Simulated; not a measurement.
# CrCuO4 (Cmcm): from the listed cell to zero pressure


The runs add the D3(BJ) dispersion term to the functional named.

### Step 1. The system as given

It takes space group Cmcm (No. 63, orthorhombic). Conventional cell: a = 5.483 Å, b = 9.014 Å, c = 5.958 Å, α = 90.00°, β = 90.00°, γ = 90.00°. Cr (site symmetry m2m) is surrounded by 4 O at 1.61 to 1.76 Å. Cu (site symmetry 2/m) is surrounded by 4 O at 1.98 Å. O (site symmetry m) is surrounded by 1 Cr at 1.76 Å and 2 Cu at 1.98 Å. O (site symmetry m) is surrounded by 1 Cr at 1.61 Å.

As a file:

```
CELL_PARAMETERS angstrom
2.74158 -4.50709 0.00000
2.74158 4.50709 0.00000
0.00000 0.00000 5.95754
ATOMIC_POSITIONS crystal
Cr 0.63255 0.36745 0.25000
Cr 0.36745 0.63255 0.75000
Cu 0.00000 0.00000 0.50000
Cu 0.00000 0.00000 0.00000
O 0.74150 0.78545 0.75000
O 0.25850 0.21455 0.25000
O 0.78545 0.74150 0.25000
O 0.21455 0.25850 0.75000
O 0.26273 0.73727 0.96955
O 0.73727 0.26273 0.46955
O 0.26273 0.73727 0.53045
O 0.73727 0.26273 0.03045
```

The moments start at Cu 1.00 μB.

### Step 2. First run, at the start cell

input.yaml

```yaml
crystal:
  lattice:
    - [2.741577, -4.507091, 0.0]
    - [2.741577, 4.507091, 0.0]
    - [0.0, 0.0, 5.957543]
  atoms:
    - { symbol: Cr, position: [0.632552, 0.367448, 0.25] }
    - { symbol: Cr, position: [0.367448, 0.632552, 0.75] }
    - { symbol: Cu, position: [0.0, 0.0, 0.5], spin: 1.0 }
    - { symbol: Cu, position: [0.0, 0.0, 0.0], spin: 1.0 }
    - { symbol: O, position: [0.741498, 0.785446, 0.75] }
    - { symbol: O, position: [0.258502, 0.214554, 0.25] }
    - { symbol: O, position: [0.785446, 0.741498, 0.25] }
    - { symbol: O, position: [0.214554, 0.258502, 0.75] }
    - { symbol: O, position: [0.26273, 0.73727, 0.969546] }
    - { symbol: O, position: [0.73727, 0.26273, 0.469546] }
    - { symbol: O, position: [0.26273, 0.73727, 0.530454] }
    - { symbol: O, position: [0.73727, 0.26273, 0.030454] }
basis:
  ecutwfc: 420
  ecutrho_ratio: 4
kpoints:
  mp_grid: { grid: [4, 4, 4] }
hamiltonian:
  xc: pbe
  dispersion: d3bj
scf:
  occupations: { method: gaussian, width: 0.05 }
output:
  forces: true
  stress: true
  eigenvalues: true
  populations: true
magnetization:
  spin_polarized: true
relax:
  f_tol: 0.03
  max_steps: 60
  cell: { stress_tol: 0.3 }
```

Launch:

```console
$ dft run input.yaml --threads 8 --pin off --max-ram 22528MiB --backend cpu --events-out ev --progress --plain --runs-dir out
```

**Question.** How long does this run take on 8 threads of Arm Neoverse V1, shared host, and how much memory does it need?

About 22 s, with a peak of 0.96 GiB.
